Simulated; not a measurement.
# Ge3Sb2Te6: Al on a Sb site, part 2 of 3

What does Al on a Sb site do to the electrons of Ge3Sb2Te6 (R3m host)? The defect is relaxed in a supercell and its densities are compared with the perfect crystal's.

DFT PBE, scalar-relativistic, plane waves, PAW.

## Step 3: Relaxing the defect cell

Atoms within 3.2 Å of the site are nudged at random by about 0.03 Å, and the nearest get small starting moments, so that symmetry and spin can break.

input.yaml: that of step 2 with these lines changed.

```diff
@@ -18,3 +18,3 @@
     - { symbol: Ge, position: [0.178698, 0.178698, 0.927812] }
-    - { symbol: Sb, position: [0.542228, 0.542228, 0.746632] }
+    - { symbol: Al, position: [0.5437244541, 0.5478849783, 0.7473659245], spin: 0.5 }
     - { symbol: Sb, position: [0.542228, 0.042228, 0.746632] }
@@ -31,5 +31,5 @@
     - { symbol: Te, position: [0.862194, 0.862194, 0.826836] }
-    - { symbol: Te, position: [0.862194, 0.362194, 0.826836] }
-    - { symbol: Te, position: [0.362194, 0.862194, 0.826836] }
-    - { symbol: Te, position: [0.362194, 0.362194, 0.826836] }
+    - { symbol: Te, position: [0.860773595, 0.3647522827, 0.8282684878], spin: 0.5 }
+    - { symbol: Te, position: [0.3671908373, 0.8595649185, 0.827076773], spin: 0.5 }
+    - { symbol: Te, position: [0.3630059128, 0.3640664277, 0.8287167709], spin: 0.5 }
     - { symbol: Te, position: [0.948262, 0.948262, 0.310428] }
@@ -50,2 +50,4 @@
     - { symbol: Te, position: [0.310522, 0.310522, 0.136868] }
+magnetization:
+  spin_polarized: true
 basis:
@@ -63,5 +65,10 @@
   stress: false
-  eigenvalues: true
+  eigenvalues: false
   bader: false
-  write_density: true
+  write_density: false
   volumetric_format: npy
+  populations: true
+relax:
+  adjacent_minimum: "off"
+  max_steps: 30
+  f_tol: 0.05
```

Started as:

```
$ dft run input.yaml --threads 8 --pin off --max-ram 16384MiB --backend cpu --events-out ev --progress --plain --runs-dir out
```

What it wrote:

```text
settings of this run that can trade accuracy for cost: output.eigenvalues: false. Do not mix this run's numbers with those of runs without the same settings; the input reference describes each key
Warning: RAYON_NUM_THREADS=8 ignored (pool sized by the plan → 8); use --threads N
Engine: dft, aarch64-unknown-linux-gnu
Pseudopotentials: kind: paw
Pseudopotential: Ge, paw, valence charge 14, recommended cutoff 420 eV (normal), Ge.paw
Pseudopotential: Al, paw, valence charge 3, recommended cutoff 420 eV (normal), Al.paw
Pseudopotential: Sb, paw, valence charge 15, recommended cutoff 420 eV (normal), Sb.paw
Pseudopotential: Te, paw, valence charge 16, recommended cutoff 420 eV (normal), Te.paw
Functional definition: PBE
  parameter kappa = 0.804
  parameter beta = 0.06672455060314922
  exchange = pbe_x(kappa = kappa, mu = beta*pi^2/3)
  correlation = pbe_c(beta = beta)
Crystal: 44 atoms, lattice volume = 1360.329 Å³
Basis set: ecut = 420 eV, 26641 PW (Γ), exchange–correlation on 120×120×300 points (8 copies of the dense FFT grid, shifted against one another)
Bands: 398, of which v1, the nominal top of the filled ones, is band 330 counted from 1 (329 counted from 0)
Symmetry: 1 space group operations
Space group: P1 (ITA 1), of the structure as read, at distance tolerance 1.1e-4 Å
Magnetic group: BNS 1.1 (UNI 1), of the structure as read, at distance tolerance 1.1e-4 Å
k-points: 4
Non-local potential: Ge, projectors of the file, l = 0: 2, l = 1: 2, l = 2: 3, l = 3: 1
Non-local potential: Al, projectors of the file, l = 0: 2, l = 1: 2, l = 2: 1
Non-local potential: Sb, projectors of the file, l = 0: 2, l = 1: 2, l = 2: 2, l = 3: 2
Non-local potential: Te, projectors of the file, l = 0: 2, l = 1: 2, l = 2: 2, l = 3: 2
PAW form: soft (Blöchl's): semilocal exchange-correlation on the pseudo side does not see the compensation charge
PAW one-centre angular grid: Ge, 590 points (default); XC on 64 Gauss nodes
PAW one-centre angular grid: Al, 110 points (default); XC on 64 Gauss nodes
PAW one-centre angular grid: Sb, 590 points (default); XC on 64 Gauss nodes
PAW one-centre angular grid: Te, 590 points (default); XC on 64 Gauss nodes
Initial density: superposition of atomic densities (chi_scale 0.1, normalization cell, long waves kept (reshape's long-wave potential 0.22 eV rms))
Starting moments: Σ|m| = 2 μB on 4 of 44 sites
Initial wavefunctions: pseudopotential atomic-orbital guess
Functional: x = pbe(κ = 0.804, μ = 0.2195149727645171), c = pbe(β = 0.06672455060314922)
iter 1 solved again at ethr=1.99e-3 eV; its pass at ethr=3.10e-3 eV (dr2=1.32e1 eV) is discarded
SCF iter   1: F=—  HF=-264993.318553 eV  |F-HF|=—  |Δ(HF+E_count)|=         —  Δρ=1.03e-2 (↑9.89e-3 ↓1.03e-2)  dr2=1.31e1  dr2_m=5.02e-1  M=0.086 μB ∫|m|=0.375 μB  β_m=0.30  ethr=1.99e-3  ⟨swp⟩=2.1  Hψ=15393  notcnv=0
preconditioner: auto → Resta (q_TF=auto, 2.418 Å⁻¹)  ε∞=4.5  [insulator: Δε(μ)=0.072 eV  Ē_g=8.195 eV  σ=0.050 eV  W_gap=0.66  n_scr=334 (ndim 8)  ℏωp=15.3 eV  f_vac=0.008  D(μ)=7.28/eV (n_scr^D=26)  ε∞_Penn≈4.5]
spin=Collinear: Resta preconditioning applied to the charge; magnetization (m = ρ↑ − ρ↓) channel mixes plain (no charge-response kernel on spin).
SCF iter   2: F=—  HF=-264992.564569 eV  |F-HF|=—  |Δ(HF+E_count)|=   7.54e-1  Δρ=7.43e-3 (↑7.43e-3 ↓7.19e-3)  dr2=4.84e0  dr2_m=2.50e-1  M=0.075 μB ∫|m|=0.298 μB  β_m=0.30  ethr=1.99e-3  ⟨swp⟩=2.0  Hψ=7381  notcnv=0  defer=103
SCF iter   3: F=—  HF=-264992.347990 eV  |F-HF|=—  |Δ(HF+E_count)|=   2.17e-1  Δρ=5.40e-3 (↑5.39e-3 ↓5.40e-3)  dr2=1.91e0  dr2_m=1.25e-1  M=0.017 μB ∫|m|=0.245 μB  β_m=0.30  ethr=7.33e-4  ⟨swp⟩=2.0  Hψ=3045  notcnv=0  defer=324
SCF iter   4: F=—  HF=-264992.248219 eV  |F-HF|=—  |Δ(HF+E_count)|=   9.98e-2  Δρ=2.72e-3 (↑2.72e-3 ↓2.58e-3)  dr2=2.96e-1  dr2_m=6.27e-2  M=0.011 μB ∫|m|=0.191 μB  β_m=0.30  ethr=2.89e-4  ⟨swp⟩=3.0  Hψ=4462  notcnv=0  defer=462
SCF iter   5: F=—  HF=-264992.247297 eV  |F-HF|=—  |Δ(HF+E_count)|=   9.22e-4  Δρ=1.91e-3 (↑1.91e-3 ↓1.82e-3)  dr2=1.23e-1  dr2_m=3.15e-2  M=0.005 μB ∫|m|=0.152 μB  β_m=0.30  ethr=4.49e-5  ⟨swp⟩=2.0  Hψ=3180  notcnv=0  defer=462
SCF iter   6: F=—  HF=-264992.254593 eV  |F-HF|=—  |Δ(HF+E_count)|=   7.30e-3  Δρ=1.20e-3 (↑1.16e-3 ↓1.20e-3)  dr2=1.77e-2  dr2_m=1.58e-2  M=0.007 μB ∫|m|=0.121 μB  β_m=0.30  ethr=1.86e-5  ⟨swp⟩=2.0  Hψ=3301  notcnv=0  defer=462
SCF iter   7: F=—  HF=-264992.259346 eV  |F-HF|=—  |Δ(HF+E_count)|=   4.75e-3  Δρ=8.30e-4 (↑8.16e-4 ↓8.30e-4)  dr2=5.82e-3  dr2_m=7.97e-3  M=0.006 μB ∫|m|=0.097 μB  β_m=0.30  ethr=2.68e-6  ⟨swp⟩=1.1  Hψ=3185  notcnv=0  defer=462
SCF iter   8: F=—  HF=-264992.261508 eV  |F-HF|=—  |Δ(HF+E_count)|=   2.16e-3  Δρ=5.86e-4 (↑5.70e-4 ↓5.86e-4)  dr2=1.01e-3  dr2_m=4.04e-3  M=0.005 μB ∫|m|=0.077 μB  β_m=0.30  ethr=8.82e-7  ⟨swp⟩=2.0  Hψ=3301  notcnv=0  defer=462
Mixer restart at iter 8: flushing history
spin-set hold released at iteration 8 (site moments contracting): the magnetisation degrees of freedom join the quasi-Newton model from the next iteration; the mixer history was flushed
SCF iter   9: F=—  HF=-264992.262551 eV  |F-HF|=—  |Δ(HF+E_count)|=   1.04e-3  Δρ=4.17e-4 (↑4.10e-4 ↓4.17e-4)  dr2=5.89e-4  dr2_m=2.06e-3  M=0.004 μB ∫|m|=0.062 μB  β_m=0.65  ethr=1.52e-7  ⟨swp⟩=2.0  Hψ=3300  notcnv=0  defer=462
SCF iter  10: F=—  HF=-264992.264917 eV  |F-HF|=—  |Δ(HF+E_count)|=   2.37e-3  Δρ=1.16e-4 (↑1.01e-4 ↓1.16e-4)  dr2=1.96e-2  dr2_m=4.73e-5  M=0.001 μB ∫|m|=0.023 μB  β_m=0.46  ethr=8.93e-8  ⟨swp⟩=2.0  Hψ=3958  notcnv=0  defer=462  recentre
SCF iter  11: F=—  HF=-264992.264203 eV  |F-HF|=—  |Δ(HF+E_count)|=   7.14e-4  Δρ=3.81e-5 (↑3.81e-5 ↓3.67e-5)  dr2=5.80e-5  dr2_m=1.14e-5  M=0.001 μB ∫|m|=0.016 μB  β_m=0.73  ethr=8.93e-8  ⟨swp⟩=2.0  Hψ=3348  notcnv=0  defer=462
SCF iter  12: F=—  HF=-264992.264303 eV  |F-HF|=—  |Δ(HF+E_count)|=   1.01e-4  Δρ=2.05e-5 (↑2.05e-5 ↓1.68e-5)  dr2=2.50e-4  dr2_m=1.77e-6  M=0.000 μB ∫|m|=0.007 μB  β_m=0.73  ethr=8.80e-9  ⟨swp⟩=4.0  Hψ=7342  notcnv=0
SCF iter  13: F=—  HF=-264992.264313 eV  |F-HF|=—  |Δ(HF+E_count)|=   9.58e-6  Δρ=1.09e-5 (↑9.38e-6 ↓1.09e-5)  dr2=7.58e-5  dr2_m=4.56e-7  M=0.000 μB ∫|m|=0.004 μB  β_m=0.68  ethr=8.80e-9  ⟨swp⟩=2.0  Hψ=3310  notcnv=0  defer=462
SCF iter  14: F=-264992.264313 eV  HF=-264992.264317 eV  |F-HF|=3.58e-6  |Δ(HF+E_count)|=   4.09e-6  Δρ=3.65e-6 (↑3.63e-6 ↓3.65e-6)  dr2=5.37e-6  dr2_m=3.55e-8  M=0.000 μB ∫|m|=0.001 μB  ethr=8.80e-9  ⟨swp⟩=3.0  Hψ=6093  notcnv=0
WARN: the starting moments were not kept: the SCF closed with an absolute magnetisation of 1.3e-3 μB, where they sum to 2 μB in size (4 sites). That is at most 0.1 of that sum. Measured as dr2_m measures the in/out step, that magnetisation stands 1.5e-8 eV from none, at or under the dr2_threshold of 6.3e-5 eV: it is no larger than a step whose dr2_m would equal this threshold. The system may hold no moment; this SCF shows only that its start led to no more than that. To try another start: raise the starting moments (crystal.atoms[].spin, magnetization.per_species, magnetization.initial_magnetization, or on a non-collinear deck that types none of these the spinor_matrix: blocks that start its atoms; where the total moment is fixed, keep their sum and leave initial_magnetization as it is; typed ones take the place of any that the run laid by itself, positive ones on a crystal's lanthanoids without a Hubbard term where scf.initial_density.shell_occupations: [] is typed) or, if the notice of its spin-set hold's release reads "site moments contracting" or "site moments show no strong build", lengthen the hold (scf.mixing.spin_hold: { on: { confirm: 4 } }). Each may lead to a state that holds a moment. A second SCF, from the converged charge density, with the starting moments and any scf.initial_density.shell_occupations laid on it anew, would have followed, and was not run: the deck does not ask for one (magnetization.retry_lost_moments is false, the default). To let it run, set magnetization.retry_lost_moments: true and run the deck again, where that key's refused combinations let it; where memory then withholds it, that run's warning says so.
SCF 1 converged in 14 iterations: F = -264992.264313 eV  dr2 = 5.37e-6
relax step   1: F+E_penalty+E_count = -264992.26431332 eV  Δ(F+E_penalty+E_count) = +0.000e0 eV  max|allowed force component| = 6.792e-1 eV/Å  Δτ_max = 0.0000 Å  (14 SCF iters, dr2 threshold 6.25e-5 eV, accepted)
[... 18 lines left out ...]
relax step   2: F+E_penalty+E_count = -264992.52989420 eV  Δ(F+E_penalty+E_count) = -2.656e-1 eV  max|allowed force component| = 3.393e-1 eV/Å  Δτ_max = 0.1904 Å  (9 SCF iters, dr2 threshold 2.88e-5 eV, accepted)
[... 26 lines left out ...]
relax step   4: F+E_penalty+E_count = -264992.59351798 eV  Δ(F+E_penalty+E_count) = -6.588e-3 eV  max|allowed force component| = 7.627e-2 eV/Å  Δτ_max = 0.0353 Å  (7 SCF iters, dr2 threshold 3.55e-6 eV, accepted)
[... 29 lines left out ...]
relax step   6: F+E_penalty+E_count = -264992.59866781 eV  Δ(F+E_penalty+E_count) = -4.342e-3 eV  max|allowed force component| = 3.611e-2 eV/Å  Δτ_max = 0.0258 Å  (9 SCF iters, accepted)
SCF converged after 9 iterations
Magnetization: 0.0000 μB (330.0000 up, 330.0000 down)
Absolute magnetization: 0.0001 μB (∫|ρ↑−ρ↓|, with the PAW one-centre terms)
Spin contamination: 0.0000 ħ² per cell (⟨S²⟩ above its minimum at these occupations)
Per-site moments (μB) at R_I (Å): [(1.1539112487507435e-7, 1.166738445441553), (1.1084743714935959e-7, 1.1661899876547177), (1.1435571526290322e-7, 1.1661320282339236), (8.901246182453251e-7, 1.1743073555957604), (2.3570829659787246e-7, 1.1642497719306162), (1.0262417030910972e-7, 1.1633395828371738), (1.0007570484610247e-7, 1.1632674408266521), (9.792606019553721e-9, 1.156859642734069), (-4.1818143848819986e-7, 1.1638289133880584), (-6.024298250296556e-7, 1.1623798024054366), (-6.212601137971199e-7, 1.1624291863120368), (-6.64123153309533e-7, 1.1695269065208287), (2.786397201078597e-6, 1.1893674814335986), (-1.7590548421454672e-6, 1.2243725985521117), (-1.7037369506745509e-6, 1.2241932130859476), (-1.3569309566827045e-6, 1.2294402316397215), (5.490586861940798e-6, 1.259830039319568), (-2.1277125426590965e-7, 1.24077422531161), (-2.3493742681230334e-7, 1.241034754785516), (1.295451232116771e-7, 1.2409209969801265), (-3.535797335760027e-7, 1.2441394984454155), (-1.2898109541317185e-6, 1.2374551944861252), (-1.0528217294136533e-6, 1.2369160339540766), (1.2556982880735905e-7, 1.303661238833045), (4.944215645406276e-7, 1.2370041769785216), (1.3141459433544671e-6, 1.1895801952225835), (1.489469347040696e-6, 1.1893674814335986), (6.030976082499106e-7, 1.189827816063872), (-3.2797643227605077e-7, 1.1680752787304838), (-3.2686011788179164e-7, 1.1667542849246915), (-3.0633699187717146e-7, 1.166738445441553), (-4.4393336754544053e-7, 1.1661320282339236), (2.7454306782163416e-7, 1.165717617871761), (7.730398598292733e-7, 1.1623798024054366), (7.826746288176536e-7, 1.1624291863120368), (3.8970928423781367e-7, 1.1627240190451613), (-4.038290162275552e-7, 1.2489773426263564), (-5.0534798494502e-7, 1.2409209969801265), (-5.049973687739481e-7, 1.2409406099319447), (-4.934408705840443e-7, 1.24077422531161), (-5.962985970483519e-7, 1.1632674408266521), (-8.188538055613144e-7, 1.1632318476728698), (-8.07877864674504e-7, 1.1632897490468286), (-4.116214892861977e-7, 1.156859642734069)]
Free energy (F): -264992.598668 eV
Harris-Foulkes:  -264992.598668 eV  (|F-HF|=1.46e-9)
Internal energy: -264992.595692 eV  (E = F + TS)
E sigma→0 (E₀):  -264992.597180 eV
Entropy (-TS):   -0.002976 eV (-0.068 meV/atom)
Fermi energy:    8.512869 eV
--- Per-component energies (eV) ---
  E_band       = -9573.327696
  E_kinetic    = 7087.549564
  E_local      = -73455.850509  (includes V_loc(G=0)·N_el)
  E_nonlocal   = 62.145678
  E_hartree    = 38451.723347
  E_xc         = -4882.030679
  E_vxc        = -3951.587348  (∫ρ·V_xc dr)
  E_paw        = -168563.479438  (= ΣΔE_a)
  E_vpaw       = -16219.029720  (= ΣTr[D̂ρ^β])
  E_aug_tail   = -0.000978  (compensation charges beyond the density's cutoff)
  E_ewald      = -63692.652676
  E_smearing   = -0.002976  (= −TS)
  E_closure    = -0.000000  (closes the sum)
  Σ components = -264992.598668   (vs F -264992.598668, Δ=0.00e0)
--- Forces (eV/Å), atoms counted from 1 ---
  atom   1  Ge     0.00008258    -0.00294549     0.00356419
  atom   2  Ge    -0.00088434    -0.00136975     0.00416287
  atom   3  Ge     0.00125473    -0.00138928     0.00418594
  atom   4  Ge    -0.00049049     0.00083855    -0.00712948
  atom   5  Ge    -0.00024517     0.00052901    -0.00098361
  atom   6  Ge     0.00014447    -0.00143209    -0.00020733
  atom   7  Ge    -0.00084768    -0.00141516    -0.00008716
  atom   8  Ge    -0.00035943     0.00133355     0.00278572
  atom   9  Ge     0.00217550     0.00305606    -0.00715247
  atom  10  Ge     0.00121074     0.00061647    -0.00805473
  atom  11  Ge     0.00017575     0.00109729    -0.00783830
  atom  12  Ge     0.00095031     0.00124484     0.00310670
  atom  13  Al    -0.00043143    -0.00060786    -0.00622005
  atom  14  Sb    -0.00122581     0.00470698     0.02354469
  atom  15  Sb     0.00208803     0.00370871     0.02290124
  atom  16  Sb    -0.00025423    -0.00725855     0.03050433
  atom  17  Sb    -0.00213283     0.00369527    -0.03610628
  atom  18  Sb     0.01137254     0.00547085     0.02979079
  atom  19  Sb    -0.01124579     0.00618719     0.03036274
  atom  20  Sb     0.00056386    -0.01084192     0.02536349
  atom  21  Te     0.00000026     0.01926570    -0.01955890
  atom  22  Te     0.01496660    -0.00868946    -0.02067840
  atom  23  Te    -0.01529728    -0.00774588    -0.02185478
  atom  24  Te    -0.00045644     0.00239192    -0.01364319
  atom  25  Te     0.00001049    -0.00374563     0.00007978
  atom  26  Te    -0.00357613    -0.00122021    -0.00163948
  atom  27  Te     0.00246257    -0.00102800    -0.00180882
  atom  28  Te    -0.00067328     0.00037603     0.00417611
  atom  29  Te     0.00006389     0.00062877    -0.00150322
  atom  30  Te    -0.00092856     0.00039296    -0.00096932
  atom  31  Te     0.00153352     0.00031566    -0.00104962
  atom  32  Te     0.00014433     0.00121399    -0.00089484
  atom  33  Te    -0.00056573    -0.00051670     0.00305110
  atom  34  Te     0.00262462    -0.00011488    -0.00246887
  atom  35  Te    -0.00421886     0.00009000    -0.00207460
  atom  36  Te     0.00005496    -0.00405566    -0.00349334
  atom  37  Te    -0.00048116     0.00285174    -0.00917658
  atom  38  Te    -0.01043898    -0.00671052    -0.00188865
  atom  39  Te     0.01225374    -0.00699826    -0.00015608
  atom  40  Te    -0.00005663     0.00866027    -0.00619699
  atom  41  Te     0.00024844    -0.00032190    -0.00001276
  atom  42  Te     0.00006455     0.00030480    -0.00105001
  atom  43  Te     0.00030840     0.00001971    -0.00127147
  atom  44  Te     0.00005404    -0.00058424    -0.00241461
  max |Σ_I F_I| component: 4.87e-6 eV/Å
--- Relaxed structure (6 steps of the walk, 6 accepted, 0 SCFs on fresh bases) ---
  F+E_penalty+E_count = -264992.59866781 eV   max|allowed force component| = 3.611e-2 eV/Å
  atoms:
    - { symbol: Ge, position: [0.7705451334773512, 0.7705544532673851, 0.37362902539608767] }
    - { symbol: Ge, position: [0.7709185554743703, 0.27040061082619726, 0.3732450902404866] }
    - { symbol: Ge, position: [0.2703910532627455, 0.7709316209930439, 0.3732312480906003] }
    - { symbol: Ge, position: [0.2704777221308546, 0.27058275801135173, 0.37462516689613445] }
    - { symbol: Ge, position: [0.6332594174498534, 0.6333417621584847, 0.20268602624494508] }
    - { symbol: Ge, position: [0.6315825856860559, 0.13336135888399328, 0.20273622447381065] }
    - { symbol: Ge, position: [0.13326897222648934, 0.631665686725407, 0.20273983413716803] }
    - { symbol: Ge, position: [0.1354137341886778, 0.13549482282298542, 0.2020851174565365] }
    - { symbol: Ge, position: [0.6787572445924086, 0.6784885641346885, 0.9288284698838476] }
    - { symbol: Ge, position: [0.6783065195630869, 0.17909244602144622, 0.9295563574625743] }
    - { symbol: Ge, position: [0.17928663693010324, 0.6781747498595566, 0.92953922914916] }
    - { symbol: Ge, position: [0.17994210766199212, 0.1797681671685568, 0.9233268668104196] }
    - { symbol: Al, position: [0.5433041072558649, 0.5435714894235149, 0.7404357073304472] }
    - { symbol: Sb, position: [0.5400717579357538, 0.04289607454789253, 0.7487073502094388] }
    - { symbol: Sb, position: [0.04280626776479332, 0.5400752793441117, 0.7487663590568686] }
    - { symbol: Sb, position: [0.04288438621910186, 0.0429855520367622, 0.7480963326852742] }
    - { symbol: Sb, position: [0.9062370465979805, 0.9064774805688653, 0.5641768733493923] }
    - { symbol: Sb, position: [0.9046428209341593, 0.40735666695701317, 0.5606861902934042] }
    - { symbol: Sb, position: [0.4072506962834308, 0.9047177264454509, 0.5607564717554199] }
    - { symbol: Sb, position: [0.4073332702628175, 0.40742139121904064, 0.5606595317441719] }
    - { symbol: Te, position: [0.7194042895245667, 0.7194545319041732, 0.6552779015806524] }
    - { symbol: Te, position: [0.7183094196959736, 0.23655799233065178, 0.6554366453382428] }
    - { symbol: Te, position: [0.23644966232820874, 0.7184049198405281, 0.6554633054694977] }
    - { symbol: Te, position: [0.22495216363678777, 0.22506753064989488, 0.6519622176047503] }
    - { symbol: Te, position: [0.8623990172587204, 0.8624705756375153, 0.8270164904983581] }
    - { symbol: Te, position: [0.8425209973568548, 0.37413111354888823, 0.8204506645570662] }
    - { symbol: Te, position: [0.3740247527778501, 0.8427152471255789, 0.8204445867899949] }
    - { symbol: Te, position: [0.37386331066503803, 0.37391162624082247, 0.8205711500381683] }
    - { symbol: Te, position: [0.9476366598002816, 0.9476692158176326, 0.3082165589742382] }
    - { symbol: Te, position: [0.947423068504684, 0.44881489388637047, 0.3086157930454037] }
    - { symbol: Te, position: [0.4487991351086958, 0.9474542147474924, 0.3086225101657696] }
    - { symbol: Te, position: [0.4484807642617023, 0.4484903653795497, 0.3087276056676201] }
    - { symbol: Te, position: [0.501923758911321, 0.5018039266604046, 0.9940892140643369] }
    - { symbol: Te, position: [0.49745551287196477, 0.0034042962712959313, 0.9915335390291299] }
    - { symbol: Te, position: [0.0035626970908946287, 0.49736012954799697, 0.9915318831898612] }
    - { symbol: Te, position: [0.004354404463204453, 0.004212337932667176, 0.9913158971183368] }
    - { symbol: Te, position: [0.587275123355113, 0.587427647219045, 0.47804726195870634] }
    - { symbol: Te, position: [0.5864191785591146, 0.08725517336876656, 0.4806866881559755] }
    - { symbol: Te, position: [0.08723358445812718, 0.5864686615133142, 0.4806533599013624] }
    - { symbol: Te, position: [0.0873212496473076, 0.0873750832076123, 0.4806626056513423] }
    - { symbol: Te, position: [0.8107287536005694, 0.8107874548844722, 0.13888635906782984] }
    - { symbol: Te, position: [0.8113601677093465, 0.30850693829271936, 0.13910032043710246] }
    - { symbol: Te, position: [0.30843783984995227, 0.8114109782879161, 0.1391051214777769] }
    - { symbol: Te, position: [0.3108652518658344, 0.31094109148894783, 0.1373688037522882] }
--- Löwdin populations: 44 sites ---
  site symbol       q [e]    m [muB]
     0     Ge     14.1302     0.0000
     1     Ge     14.1283     0.0000
     2     Ge     14.1283     0.0000
     3     Ge     14.1240     0.0000
     4     Ge     14.1264     0.0000
     5     Ge     14.1243     0.0000
     6     Ge     14.1243     0.0000
     7     Ge     14.1229     0.0000
     8     Ge     14.1385    -0.0000
     9     Ge     14.1410    -0.0000
    10     Ge     14.1410    -0.0000
    11     Ge     14.1289    -0.0000
    12     Al      3.0863     0.0000
    13     Sb     14.7350    -0.0000
    14     Sb     14.7351    -0.0000
    15     Sb     14.7308    -0.0000
    16     Sb     14.7641     0.0000
    17     Sb     14.7162    -0.0000
    18     Sb     14.7161    -0.0000
    19     Sb     14.7147     0.0000
    20     Te     16.1366    -0.0000
    21     Te     16.1341    -0.0000
    22     Te     16.1341    -0.0000
    23     Te     16.1851     0.0000
    24     Te     15.9377     0.0000
    25     Te     15.9428     0.0000
    26     Te     15.9428     0.0000
    27     Te     15.9449     0.0000
    28     Te     15.8135    -0.0000
    29     Te     15.8094    -0.0000
    30     Te     15.8095    -0.0000
    31     Te     15.8087    -0.0000
    32     Te     15.8623     0.0000
    33     Te     15.8823     0.0000
    34     Te     15.8823     0.0000
    35     Te     15.8805     0.0000
    36     Te     16.0041    -0.0000
    37     Te     16.0081    -0.0000
    38     Te     16.0082    -0.0000
    39     Te     16.0068    -0.0000
    40     Te     15.9068    -0.0000
    41     Te     15.8956    -0.0000
    42     Te     15.8956    -0.0000
    43     Te     15.9001    -0.0000
  spilling = 0.002291 (of n_electrons = 660.000000)
settings of this run that can trade accuracy for cost: output.eigenvalues: false. Do not mix this run's numbers with those of runs without the same settings; the input reference describes each key
```

Run time: 6.7 min. Hardware: 8 threads of Arm Neoverse V1, shared host; peak memory 14 GiB.

```csv
step,energy from step 1 (eV),largest force component (eV/Å)
1,0.000,0.679
2,-0.266,0.339
3,-0.323,0.142
4,-0.329,0.076
5,-0.330,0.062
6,-0.334,0.036
```

[end of part 2 of 3]
